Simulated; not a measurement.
# BPO4: densities and their differences

Aim: see in BPO4 how the density differs from that of free atoms, which states sit where, where an added electron goes, how the functional moves the density, how expansion changes the bonding charge and how the density follows a moved atom. The geometry is as listed and is not relaxed.

Method: DFT r2SCAN, scalar-relativistic, plane waves, PAW.

## (1) The system as given

It takes space group I-4 (No. 82, tetragonal). Conventional cell: a = 4.332 Å, b = 4.332 Å, c = 6.640 Å, α = 90.00°, β = 90.00°, γ = 90.00°. Around B (site symmetry -4) lie 4 O at 1.44 Å. P (site symmetry -4) is surrounded by 4 O at 1.54 Å. O (site symmetry 1) is surrounded by 1 B at 1.44 Å and 1 P at 1.54 Å.

As a file:

```
B P O
1.0
     4.33200    0.00000    0.00000
     0.00000    4.33200    0.00000
    -2.16600   -2.16600    3.32000
B P O
1 1 4
Direct
  0.25000 0.75000 0.50000
  0.00000 0.00000 0.00000
  0.26900 0.39100 0.26200
  0.12900 0.73100 0.73800
  0.99300 0.87100 0.26200
  0.60900 0.00700 0.73800
```

The structure comes from the Crystallography Open Database.

## (2) Self-consistent density

Input file input.yaml:

```yaml
crystal:
  lattice:
    - [4.332, 0.0, 0.0]
    - [0.0, 4.332, 0.0]
    - [-2.166, -2.166, 3.32]
  atoms:
    - { symbol: B, position: [0.25, 0.75, 0.5] }
    - { symbol: P, position: [0.0, 0.0, 0.0] }
    - { symbol: O, position: [0.269, 0.391, 0.262] }
    - { symbol: O, position: [0.129, 0.731, 0.738] }
    - { symbol: O, position: [0.993, 0.871, 0.262] }
    - { symbol: O, position: [0.609, 0.007, 0.738] }
basis:
  ecutwfc: 500
  fft_grid_basis: typed
kpoints:
  mp_grid: { grid: [8, 8, 8] }
hamiltonian:
  xc: r2scan
  pseudopotentials: { kind: paw }
scf:
  occupations: { method: gaussian, width: 0.05 }
output:
  forces: true
  stress: true
  eigenvalues: true
  bader: true
  write_density: true
  volumetric_format: npy
  elf: true
```

On the command line:

```bash
$ dft run input.yaml --threads 2 --pin off --max-ram 4096MiB --backend cpu --events-out ev --progress --plain --runs-dir out
```

The log of the run (excerpt; [...] marks lines left out):

```text
Warning: RAYON_NUM_THREADS=2 ignored (pool sized by the plan → 2); use --threads N
[...]
Pseudopotentials: kind: paw
Pseudopotential: B, paw, valence charge 3, recommended cutoff 500 eV (meta_gga), B.paw
Pseudopotential: P, paw, valence charge 5, recommended cutoff 500 eV (meta_gga), P.paw
Pseudopotential: O, paw, valence charge 6, recommended cutoff 500 eV (meta_gga), O.paw
Functional definition: r2SCAN
[...]
Crystal: 6 atoms, lattice volume = 62.304 Å³
Basis set: ecut = 500 eV, 1565 PW (Γ), exchange–correlation on 128×128×144 points (64 copies of the dense FFT grid, shifted against one another)
Bands: 22, of which v1, the nominal top of the filled ones, is band 16 counted from 1 (15 counted from 0)
[...]
  atom   3  O      0.18462127    -1.07688608    -1.15894619
  atom   4  O     -1.07688608    -0.18462127     1.15894619
  atom   5  O     -0.18462127     1.07688608    -1.15894619
  atom   6  O      1.07688608     0.18462127     1.15894619
[...]
--- Stress (GPa, compression-positive) ---
        2.105771      -0.000004      -0.000000
        0.000004       2.105771      -0.000000
       -0.000000      -0.000000       1.491733
  P = ⅓ Tr σ = 1.9011 GPa (19.011 kbar)
--- Band table (eV; the first three rows and the last of 78) ---
[... band rows left out ...]
[...]
--- Bader charges: 6 sites ---
  site symbol  charge [e]  shift [e]
     0      B      2.4823     0.0004
     1      P      3.9094     0.0068
     2      O     -1.5979     0.0018
     3      O     -1.5979     0.0018
     4      O     -1.5979     0.0018
     5      O     -1.5979     0.0018
  estimated error of the sums over rays = 5.6e-4 e
```

Run time: 71 s. Hardware: 2 threads of Arm Neoverse N1, shared host; peak memory 0.5 GiB.

## (3) The fields of the base run

Axes a, b and c in the maps are those of this run's conventional cell (a, b, c = 4.332, 4.332, 6.640 Å).

Density in a lattice plane of the grid's cell (edges 4.33 and 6.64 Å, at 0.000 of the third edge), which holds B and P.

Values in e/Å³, 12 rows by 8 columns:
```
0.54 0.52 0.18 0.04 0.02 0.04 0.18 0.52
0.30 0.25 0.11 0.03 0.01 0.03 0.11 0.25
0.06 0.07 0.04 0.02 0.01 0.02 0.04 0.07
0.02 0.02 0.02 0.02 0.01 0.02 0.02 0.02
0.01 0.02 0.02 0.02 0.02 0.02 0.02 0.02
0.01 0.02 0.04 0.06 0.06 0.06 0.04 0.02
0.01 0.03 0.11 0.22 0.23 0.22 0.11 0.03
0.02 0.04 0.16 0.45 0.61 0.45 0.16 0.04
0.06 0.15 0.40 0.67 0.19 0.67 0.40 0.15
0.30 0.68 1.63 1.15 0.61 1.15 1.63 0.68
0.54 1.20 1.52 0.65 0.23 0.65 1.52 1.20
0.03 0.56 0.44 0.15 0.06 0.15 0.44 0.56
```
Columns run along the first of these edges and rows up along the second, over one cell in 8 and 12 even steps from the bottom left corner. Atoms in the plane (fractional): B at (0.50, 0.25), P at (0.00, 0.00).

ELF in the same plane.

Values, 12 rows by 8 columns:
```
0.15 0.38 0.15 0.03 0.00 0.03 0.15 0.38
0.18 0.30 0.24 0.04 0.00 0.04 0.24 0.30
0.03 0.06 0.03 0.01 0.00 0.01 0.03 0.06
0.00 0.01 0.01 0.01 0.00 0.01 0.01 0.01
0.00 0.01 0.01 0.01 0.00 0.01 0.01 0.01
0.00 0.01 0.03 0.05 0.02 0.05 0.03 0.01
0.00 0.04 0.28 0.26 0.09 0.26 0.28 0.04
0.00 0.02 0.10 0.35 0.22 0.35 0.10 0.02
0.03 0.22 0.35 0.30 0.01 0.30 0.35 0.22
0.18 0.66 0.77 0.83 0.22 0.83 0.77 0.66
0.15 0.83 0.77 0.66 0.09 0.66 0.77 0.83
0.06 0.22 0.45 0.24 0.02 0.24 0.45 0.22
```
Columns run along the first of these edges and rows up along the second, over one cell in 8 and 12 even steps from the bottom left corner. Atoms in the plane (fractional): B at (0.50, 0.25), P at (0.00, 0.00).

Both are smooth fields of the valence electrons: close to the nuclei they are not physical.

Maxima of ELF outside the ion cores: 0.91 on the B–O line, 0.7 Å from B; 0.89 beside O, off the lines to its neighbours, 0.7 Å from O; 0.86 on the O–P line, 0.8 Å from O.

The reference for the deformation density is the superposition of neutral spherical atoms (taken from a run stopped after its first cycle, not shown).

Deformation density: the crystal less neutral atoms. These are valence pseudo-densities (PAW): inside the atomic spheres they are not the true ones.

Deformation density in a lattice plane of the grid's cell (edges 4.33 and 4.52 Å, at 0.000 of the third edge), which holds P and O.

Ten even steps from ' ' (-297.75 × 10⁻³ e/Å³) to '@' (454.98 × 10⁻³ e/Å³):
```
::::::::----------------------======++++==----::
....::--------------------====++++##%%%%##==::..
  ..::------------------====++++++##@@@@##--..  
..::------------::----==++****==..==%%%%++::..  
::::--------::::::--==++****==....++##**--::....
::--------::::::::--==**==--++####**++==--::::::
--------::::::::::--==++==++%%@@##++==----------
----------::::::::--====++******++====----------
--------------::::----======++======------------
============------------========----------------
==++++++====------------------------------======
**##**++====----------------------------======++
####**++====--------------------------======++**
**##****==----::----------------------======++**
##%%##++==::::::::--------------------======++**
####**--::....::::------------------------==++**
**++--..    ..::::--------------------------==++
----..      ..::----------------------::::::::--
--::..    ..::----------------------::::......::
--::::..::::--------------------------::::..::::
```
Columns run along the first of these edges and rows up along the second, over one cell in 24 and 20 even steps from the bottom left corner. Atoms in the plane (fractional): P at (0.00, 0.00), O at (0.61, 0.74).

- B–O (1.44 Å): Δρ is +0.43 e/Å³ at the midpoint, with a peak of 0.46 e/Å³ 0.6 Å from O: charge gathers in the bond, as in covalent bonding.
- O–P (1.54 Å): Δρ is +0.43 e/Å³ at the midpoint, with a peak of 0.5 e/Å³ 0.7 Å from O: covalent bond charge.
- The rearranged charge, half the integral of |Δρ|, is about 0.30 e an atom.
- Bader charges: B +2.48, P +3.91 and O −1.60 e.

## (4) Energy-resolved densities and projections

The windows are set from the levels of the base run, in eV from its Fermi level.

input.yaml: that of step 2 with these lines changed.

```diff
@@ -22,9 +22,28 @@
   occupations: { method: gaussian, width: 0.05 }
+  n_extra_bands: 6
 output:
   forces: true
-  stress: true
+  stress: false
   eigenvalues: true
-  bader: true
-  write_density: true
+  bader: false
+  write_density: false
   volumetric_format: npy
-  elf: true
+  band_densities:
+    - { e_range: [-4.7, -4.09] }
+    - { e_range: [4.09, 4.7] }
+    - { e_range: [-7.96, -6.66] }
+    - { e_range: [-6.66, -5.38] }
+    - { e_range: [4.07, 7.92] }
+    - { e_range: [-7.97, -4.07] }
+    - { e_range: [-15.35, -9.95] }
+  dos:
+    e_range: [-30, 8]
+    de: 0.02
+    method: { smearing: { sigma: 0.03, scheme: gaussian } }
+    projected: { site_lists: { B: [B], O: [O], P: [P] } }
+checkpoint:
+  read: start.run
+  write: ck
+  compress: false
+  write_wavefunctions: false
+  write_every: 100000
```

On the command line:

```bash
$ dft run input.yaml --threads 2 --pin off --max-ram 4096MiB --backend cpu --events-out ev --progress --plain --runs-dir out
```

The log of the run:

```text
Warning: RAYON_NUM_THREADS=2 ignored (pool sized by the plan → 2); use --threads N
scf.n_extra_bands = 6 over 16 filled bands (N_el = 32.0): the run solves 22 bands
Engine: dft, aarch64-unknown-linux-gnu
Pseudopotentials: kind: paw
Pseudopotential: B, paw, valence charge 3, recommended cutoff 500 eV (meta_gga), B.paw
Pseudopotential: P, paw, valence charge 5, recommended cutoff 500 eV (meta_gga), P.paw
Pseudopotential: O, paw, valence charge 6, recommended cutoff 500 eV (meta_gga), O.paw
Functional definition: r2SCAN
  parameter k0 = 0.174
  parameter k1 = 0.065
  parameter a1 = 4.9479
  exchange = r2scan_x(k0 = k0, k1 = k1, a1 = a1)
  correlation = r2scan_c
Crystal: 6 atoms, lattice volume = 62.304 Å³
Basis set: ecut = 500 eV, 1565 PW (Γ), exchange–correlation on 128×128×144 points (64 copies of the dense FFT grid, shifted against one another)
Bands: 22, of which v1, the nominal top of the filled ones, is band 16 counted from 1 (15 counted from 0)
Symmetry: 4 space group operations
Space group: I-4 (ITA 82), of the structure as read, at distance tolerance 4.0e-5 Å
k-points: 78 of 512 (time reversal used)
Non-local potential: B, projectors of the file, l = 0: 2, l = 1: 2, l = 2: 1
Non-local potential: P, projectors of the file, l = 0: 2, l = 1: 2, l = 2: 2
Non-local potential: O, projectors of the file, l = 0: 2, l = 1: 2, l = 2: 1
PAW form: soft (Blöchl's): semilocal exchange-correlation on the pseudo side does not see the compensation charge
PAW frozen core: B, regenerated for the run's functional (the file was generated under x = pbe(κ = 0.804, μ = 0.2195149727645171), c = pbe(β = 0.06672455060314922))
PAW frozen core: P, regenerated for the run's functional (the file was generated under x = pbe(κ = 0.804, μ = 0.2195149727645171), c = pbe(β = 0.06672455060314922))
PAW frozen core: O, regenerated for the run's functional (the file was generated under x = pbe(κ = 0.804, μ = 0.2195149727645171), c = pbe(β = 0.06672455060314922))
PAW one-centre angular grid: B, 302 points (default); XC on 160 Gauss nodes
PAW one-centre angular grid: P, 302 points (default); XC on 160 Gauss nodes
PAW one-centre angular grid: O, 302 points (default); XC on 160 Gauss nodes
Initial density: read from a saved state, or passed on in memory by an earlier SCF of this step, an earlier step, the calling program or the single point that the run made first
Stability of the state it starts from, as read at its close in the unpolarized treatment: not read negative (Ritz values of 1 − χ₀K, real part plus size of imaginary part, from 0.97 to 1.1, by its mixing steps under the symmetry group of the SCF that read it)
Initial wavefunctions: pseudopotential atomic-orbital guess
Functional: x = r2scan, c = r2scan; τ floored in thin density (d = 2e-4 eV/Å³)
iter 1 solved again at ethr=9.43e-7 eV; its pass at ethr=3.10e-3 eV (dr2=3.02e-4 eV) is discarded
SCF iter   1: F=—  HF=-3194.452220 eV  |F-HF|=—  |Δ(HF+E_count)|=         —  Δρ=4.90e-6  dr2=3.63e-9  dr2_τ=8.03e-10  ethr=9.43e-7  ⟨swp⟩=3.7  Hψ=15559  notcnv=0
eigensolver tolerance schedule: the retry pair's looser diagonalisation over-reported the residual by 83046.79 of it (diagonalisation noise at an unbounded share of the residual, at the tolerance the schedule requests for it); recorded, not acted on — ethr = c·dr2/N_el stays at c = 1.0e-1
preconditioner: auto → none  [insulator: Δε(μ)=8.202 eV  Ē_g=19.358 eV  σ=0.050 eV  W_gap=1.00  n_scr=14 (ndim 8)  ℏωp=26.6 eV  f_vac=0.130  D(μ)=0.00/eV (n_scr^D=0)  ε∞_Penn≈2.9]
SCF iter   2: F=—  HF=-3194.452220 eV  |F-HF|=—  |Δ(HF+E_count)|=   4.39e-7  Δρ=2.71e-6  dr2=9.84e-10  dr2_τ=3.62e-10  ethr=1.14e-11  ⟨swp⟩=9.7  Hψ=9009  notcnv=0
SCF iter   3: F=-3194.452220 eV  HF=-3194.452220 eV  |F-HF|=2.11e-10  |Δ(HF+E_count)|=   1.19e-9  Δρ=9.70e-7  dr2=1.30e-10  dr2_τ=3.10e-11  ethr=3.07e-12  ⟨swp⟩=1.0  Hψ=5315  notcnv=0
SCF 1 converged in 3 iterations: F = -3194.452220 eV  dr2 = 1.30e-10
NSCF: frozen V_eff on 78 k-points
SCF converged after 3 iterations
Free energy (F): -3194.452220 eV
Harris-Foulkes:  -3194.452220 eV  (|F-HF|=2.11e-10)
Internal energy: -3194.452220 eV  (E = F + TS)
E sigma→0 (E₀):  -3194.452220 eV
Fermi energy:    6.673612 eV
--- Per-component energies (eV) ---
  E_band       = -163.924721
  E_kinetic    = 846.109040
  E_local      = -1989.729257  (includes V_loc(G=0)·N_el)
  E_nonlocal   = 230.843939
  E_hartree    = 706.466503
  E_xc         = -385.545336
  E_vxc        = -534.234894  (∫ρ·V_xc dr)
  E_paw        = -1299.653717  (= ΣΔE_a)
  E_vpaw       = -163.657595  (= ΣTr[D̂ρ^β])
  E_aug_tail   = 0.004183  (compensation charges beyond the density's cutoff)
  E_vtau       = 33.806839  (kinetic-family band-sum trace: ∫τ·v_τ [+ j·A + Jᵃ·Aᵃ] dr)
  E_ewald      = -1302.710527
  E_core_change = -0.237048  (= ΣΔE_core)
  E_smearing   = -0.000000  (= −TS)
  E_closure    = -0.000000  (closes the sum)
  Σ components = -3194.452220   (vs F -3194.452220, Δ=0.00e0)
--- Forces (eV/Å), atoms counted from 1 ---
  atom   1  B     -0.00000000    -0.00000000     0.00000000
  atom   2  P      0.00000000     0.00000000     0.00000000
  atom   3  O      0.18460933    -1.07690312    -1.15896312
  atom   4  O     -1.07690312    -0.18460933     1.15896312
  atom   5  O     -0.18460933     1.07690312    -1.15896312
  atom   6  O      1.07690312     0.18460933     1.15896312
  max |Σ_I F_I| component: 2.22e-16 eV/Å
--- Band table (eV; the first three rows and the last of 78) ---
  k-point 0: bands = ["-19.6730", "-16.3025", "-16.3025", "-16.0997", "-8.6473", "-4.7137", "-4.7137", "-4.0127", "-0.8397", "0.2038", "0.8748", "1.3447", "1.3447", "1.5144", "2.3535", "2.3535", "10.7743", "11.9138", "14.1542", "14.1542", "15.4544", "18.1027"]
  k-point 1: bands = ["-19.5778", "-16.3179", "-16.3179", "-16.3028", "-8.3868", "-4.5918", "-4.5918", "-4.1335", "-0.7351", "0.0937", "0.8602", "1.2191", "1.2191", "1.2811", "2.3596", "2.3596", "11.1413", "12.1578", "13.9428", "13.9428", "15.4152", "17.9999"]
  k-point 2: bands = ["-19.3004", "-16.8187", "-16.3548", "-16.3548", "-7.7057", "-4.4857", "-4.2706", "-4.2706", "-0.4584", "-0.1409", "0.5352", "0.8469", "0.8469", "0.9901", "2.4227", "2.4227", "12.0402", "12.7470", "13.5209", "13.5209", "15.4443", "17.7703"]
  k-point 77: bands = ["-18.5311", "-17.8783", "-16.3853", "-16.3357", "-6.6059", "-6.0996", "-3.8297", "-3.4948", "-1.0002", "-0.7306", "0.5116", "0.5795", "1.5765", "1.9025", "2.2243", "2.3133", "12.9876", "13.0656", "13.4145", "13.9349", "15.9172", "16.9959"]
--- Band densities, each state counted as filled ---
  window                                       electrons  max residual (eV)  cut levels
  e_range: [-4.7, -4.09]                        4.062500             1.8e-6           0
  e_range: [4.09, 4.7]                          0.058594             2.2e-4           0
  e_range: [-7.96, -6.66]                       4.050781             1.3e-6           0
  e_range: [-6.66, -5.38]                       5.000000             1.3e-6           0
  e_range: [4.07, 7.92]                         8.000000             1.3e-6           0
  e_range: [-7.97, -4.07]                      16.000000             1.8e-6           0
  e_range: [-15.35, -9.95]                      8.000000             1.9e-7           0
```

Wall time 40 s (2 threads of Arm Neoverse N1, shared host); peak memory 0.49 GiB.

```tsv
window (eV from the valence-band maximum)	what it holds	electrons a cell	main Löwdin character
−11.2 to −5.8 eV	a separate group of bands	8.00	O 2p (70 %), B 2p (10 %) and P 3p (10 %)
−3.9 to 0.0 eV	the whole upper valence band	16.00	O 2p (95 %)
−3.9 to −2.6 eV	the lower third of the upper valence band	4.05	O 2p (85 %)
−2.6 to −1.3 eV	the middle third of the upper valence band	5.00	O 2p (95 %)
−0.6 to 0.0 eV	the top of the valence band	4.06	O 2p (over 95 %)
+8.2 to +12.0 eV	a separate group of bands	8.00	P 3p (45 %), O 2p (20 %) and O 2s (15 %)
+8.2 to +8.8 eV	the bottom of the conduction band	0.06	P 3s (35 %), O 2s (25 %) and B 2s (20 %)
```

Density of the top of the valence band, scaled to one electron a cell, in a lattice plane of the grid's cell (edges 4.33 and 4.52 Å, at 0.000 of the third edge), which holds P and O.

Ten even steps from ' ' (0.07 × 10⁻³ per Å³) to '@' (353.37 × 10⁻³ per Å³):
```
                                                
                            ........            
                          ..--==--..            
                        ::++%%##::....          
                      ..--**%%**++--..          
                      ..::--##@@%%--..          
                          --####==::            
                        ..::--::..              
                          ....                  
                                                
....::::..                                      
--====--..                                    ..
++**++::..                                  ..--
====::..                                    ..--
......                                      ....
                                                
                                                
                                                
                                                
                                                
```
Columns run along the first of these edges and rows up along the second, over one cell in 24 and 20 even steps from the bottom left corner. Atoms in the plane (fractional): P at (0.00, 0.00), O at (0.61, 0.74).

Projected on a minimal set of atomic orbitals (Löwdin), they are O 2p (over 95 %). In space (atomic cells sized by Bader volumes) the density divides as O over 95 %, P little and B little. The states are tightly held on the atoms.

(Continued in part 2 of 3.)
